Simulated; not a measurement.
# BP: B interstitial

An exercise on one series of results from a longer session: the logs are not shown, and one member is left open.

Method: DFT PBE, scalar-relativistic, plane waves, PAW.

3 further runs of the same task are left out: 3 set aside as unsound or not needed. Runs told in other sessions of the task aren't counted.

### The structure to begin with

Symmetry: P6_3mc, No. 186, hexagonal system. The conventional cell has a = 3.200 Å, b = 3.200 Å, c = 5.306 Å, α = 90.00°, β = 90.00°, γ = 120.00°. B (site symmetry 3m) is surrounded by 4 P at 1.96 to 1.99 Å. P (site symmetry 3m) is surrounded by 4 B at 1.96 to 1.99 Å.

Structure file:

```cif
data_structure
_symmetry_space_group_name_H-M 'P6_3mc'
_symmetry_Int_Tables_number 186
_cell_length_a 3.1997
_cell_length_b 3.1997
_cell_length_c 5.3056
_cell_angle_alpha 90.000
_cell_angle_beta 90.000
_cell_angle_gamma 120.000
_cell_volume 47.04
loop_
_atom_site_label
_atom_site_type_symbol
_atom_site_symmetry_multiplicity
_atom_site_Wyckoff_symbol
_atom_site_fract_x
_atom_site_fract_y
_atom_site_fract_z
_atom_site_occupancy
B1 B 2 b 0.66667 0.33333 0.50038 1
P1 P 2 b 0.66667 0.33333 0.87462 1
```

It goes back to an entry of the Materials Project, which need not be the stable form.

It is the result of an earlier relaxation at this level (volume 11.76 Å³/atom; gap on the mesh: 1.08 eV).

The host's static dielectric tensor, from an earlier linear-response run, has a mean of 9.21.

The perfect supercell (rows 0 2 -1; 2 0 -1; -2 -2 -1 in vectors of this cell) comes from an earlier run at this level (48 atoms, E(σ→0) -21898.1733 eV, gap 1.69 eV on its own mesh).

The first run:

The input, input.yaml:

```yaml
crystal:
  lattice:
    - [-3.1997435156, 5.5421183402, -5.3056159553]
    - [6.3994870312, 1.0e-10, -5.3056159553]
    - [-3.1997435155, -5.5421183402, -5.3056159553]
  atoms:
    - { symbol: B, position: [0.9998736283, 0.166540295, 0.3332069617] }
    - { symbol: B, position: [0.666540295, 0.3332069617, 0.4998736283] }
    - { symbol: B, position: [0.3332069617, 0.9998736283, 0.166540295] }
    - { symbol: B, position: [0.166540295, 0.8332069617, 0.4998736283] }
    - { symbol: B, position: [0.8332069617, 0.4998736283, 0.166540295] }
    - { symbol: B, position: [0.4998736283, 0.666540295, 0.3332069617] }
    - { symbol: B, position: [0.166540295, 0.3332069617, 0.9998736283] }
    - { symbol: B, position: [0.8332069617, 0.9998736283, 0.666540295] }
    - { symbol: B, position: [0.4998736283, 0.166540295, 0.8332069617] }
    - { symbol: B, position: [0.9998736283, 0.666540295, 0.8332069617] }
    - { symbol: B, position: [0.666540295, 0.8332069617, 0.9998736283] }
    - { symbol: B, position: [0.3332069617, 0.4998736283, 0.666540295] }
    - { symbol: B, position: [0.3332069617, 0.166540295, 0.4998736283] }
    - { symbol: B, position: [0.9998736283, 0.3332069617, 0.666540295] }
    - { symbol: B, position: [0.666540295, 0.9998736283, 0.3332069617] }
    - { symbol: B, position: [0.4998736283, 0.8332069617, 0.666540295] }
    - { symbol: B, position: [0.166540295, 0.4998736283, 0.3332069617] }
    - { symbol: B, position: [0.8332069617, 0.666540295, 0.4998736283] }
    - { symbol: B, position: [0.4998736283, 0.3332069617, 0.166540295] }
    - { symbol: B, position: [0.166540295, 0.9998736283, 0.8332069617], spin: 0.1 }
    - { symbol: B, position: [0.8332069617, 0.166540295, 0.9998736283], spin: 0.1 }
    - { symbol: B, position: [0.3332069617, 0.666540295, 0.9998736283] }
    - { symbol: B, position: [0.9998736283, 0.8332069617, 0.166540295], spin: 0.1 }
    - { symbol: B, position: [0.666540295, 0.4998736283, 0.8332069617] }
    - { symbol: P, position: [0.8751263717, 0.0417930383, 0.208459705], spin: 0.1 }
    - { symbol: P, position: [0.5417930383, 0.208459705, 0.3751263717] }
    - { symbol: P, position: [0.208459705, 0.8751263717, 0.0417930383], spin: 0.1 }
    - { symbol: P, position: [0.0417930383, 0.708459705, 0.3751263717] }
    - { symbol: P, position: [0.708459705, 0.3751263717, 0.0417930383] }
    - { symbol: P, position: [0.3751263717, 0.5417930383, 0.208459705] }
    - { symbol: P, position: [0.0417930383, 0.208459705, 0.8751263717], spin: 0.1 }
    - { symbol: P, position: [0.708459705, 0.8751263717, 0.5417930383] }
    - { symbol: P, position: [0.3751263717, 0.0417930383, 0.708459705] }
    - { symbol: P, position: [0.8751263717, 0.5417930383, 0.708459705] }
    - { symbol: P, position: [0.5417930383, 0.708459705, 0.8751263717] }
    - { symbol: P, position: [0.208459705, 0.3751263717, 0.5417930383] }
    - { symbol: P, position: [0.208459705, 0.0417930383, 0.3751263717] }
    - { symbol: P, position: [0.8751263717, 0.208459705, 0.5417930383] }
    - { symbol: P, position: [0.5417930383, 0.8751263717, 0.208459705] }
    - { symbol: P, position: [0.3751263717, 0.708459705, 0.5417930383] }
    - { symbol: P, position: [0.0417930383, 0.3751263717, 0.208459705] }
    - { symbol: P, position: [0.708459705, 0.5417930383, 0.3751263717] }
    - { symbol: P, position: [0.3751263717, 0.208459705, 0.0417930383] }
    - { symbol: P, position: [0.0417930383, 0.8751263717, 0.708459705], spin: 0.1 }
    - { symbol: P, position: [0.708459705, 0.0417930383, 0.8751263717], spin: 0.1 }
    - { symbol: P, position: [0.208459705, 0.5417930383, 0.8751263717] }
    - { symbol: P, position: [0.8751263717, 0.708459705, 0.0417930383], spin: 0.1 }
    - { symbol: P, position: [0.5417930383, 0.3751263717, 0.708459705] }
    - { symbol: B, position: [0.9444444444, 0.9444444444, 0.9444444444], spin: 0.1 }
  host:
    lattice:
      - [3.1997435156, 0.0, 0.0]
      - [-1.5998717578, 2.7710591701, 0.0]
      - [0.0, 0.0, 5.3056159553]
    atoms:
      - { symbol: B, position: [0.6666666667, 0.3333333333, 0.500379115] }
      - { symbol: B, position: [0.3333333333, 0.6666666667, 0.000379115] }
      - { symbol: P, position: [0.6666666667, 0.3333333333, 0.874620885] }
      - { symbol: P, position: [0.3333333333, 0.6666666667, 0.374620885] }
basis:
  ecutwfc: 420
  xc_grid: 2
kpoints:
  mp_grid: { grid: [2, 2, 2], shift: [0.5, 0.5, 0.5] }
hamiltonian:
  xc: pbe
scf:
  occupations: { method: gaussian, width: 0.01 }
output:
  forces: true
  stress: false
  eigenvalues: true
  populations: true
  charged_corrections:
    defect_position: [0.94444444, 0.94444444, 0.94444444]
    epsilon: [[9.0331, 0.0, 0.0], [0.0, 9.0331, 0.0], [0.0, 0.0, 9.5572]]
magnetization:
  spin_polarized: true
relax:
  adjacent_minimum: "off"
  f_tol: 0.025
  max_steps: 45
```

Started as:

```
$ dft run input.yaml --threads 4 --pin off --max-ram 10240MiB --backend cpu --events-out ev --progress --plain --runs-dir out
```

Steps of the session up to this table: Charge state 0; More of the same log: B interstitial, charge +0, atoms relaxed at the host's cell; Charge state +1; More of the same log: B interstitial, charge +1, atoms relaxed at the host's cell; Relaxing the defect, charge +2; More of the same log: B interstitial, charge +2, atoms relaxed at the host's cell; Charge state +3; More of the same log: B interstitial, charge +3, atoms relaxed at the host's cell.

One of the session's tables, all rows but one given; the rest of the session is left out.

It belongs to the step «Formation energy and levels». 

```
charge  E(defect cell) - E(host) (eV)  image and alignment correction (eV)  over the neutral state, Fermi level at the valence top (eV)  formation energy (eV)  moment over the host's (μB)
    +3                       -179.303                                2.464                                                        1.418                   7.49                         0.00
    +2                              ?                                    ?                                                            ?                      ?                            ?
    +1                       -160.390                                0.391                                                       -0.686                   5.39                         0.00
     0                       -149.841                                0.000                                                        0.000                   6.07                         0.50
```

Estimate the missing values for charge = +2.

Worked estimate for «E(defect cell) - E(host) (eV)». A straight line through the neighbours (3, -179.303) and (1, -160.390) gives -179.303 + (-160.390 + 179.303) × (2 − 3) / (1 − 3) = -169.846; a parabola fitted to 3 rows on both sides gives -170.211.

The run gave: E(defect cell) - E(host) (eV): -170.066; image and alignment correction (eV): 1.245; over the neutral state, Fermi level at the valence top (eV): -0.036; formation energy (eV): 6.04; moment over the host's (μB): 1.00. In «E(defect cell) - E(host) (eV)» the line misses by +0.220 and the parabola by -0.145.

Atoms are taken from and returned to the elements' standard states: B -155.914 eV an atom at this level. Charged cells are corrected for image charges with the static dielectric tensor and aligned with the host's potential at far atoms (dft place-levels); the valence top of the host lies at 9.471 eV on the runs' scale, and no band-filling term is added.

To keep in mind: The neutral defect changes the cell's moment by 0.50 μB (a fraction, from partly filled bands of the small cell). Spin was allowed in some charges only (not in +1, +3): their moments are zero by construction, and levels between the two kinds of run can be off. In charges +3 and +2 the extra carrier would gain by moving to a band edge of the host at this level and cell size; a small cell and a semilocal functional both favour that, so a real bound level isn't ruled out. Warnings in the runs' records: field response mesh resolution.

Run times: 9 of the runs behind this took 1.1 s to 2.4 min of wall time each (median 15 s), on 4 threads of various Arm Neoverse and Intel Xeon processors. Among them: PBE single point (48 atoms), 6.1 s; PBE cell relaxation (4 atoms), 6.1 s; PBE phonon run, 15 s; PBE relaxation (4 runs, 49 atoms), 38 s to 2.4 min each. Each time covers all that its run computed. The machines were shared, so the times are rough. The program was a development build.
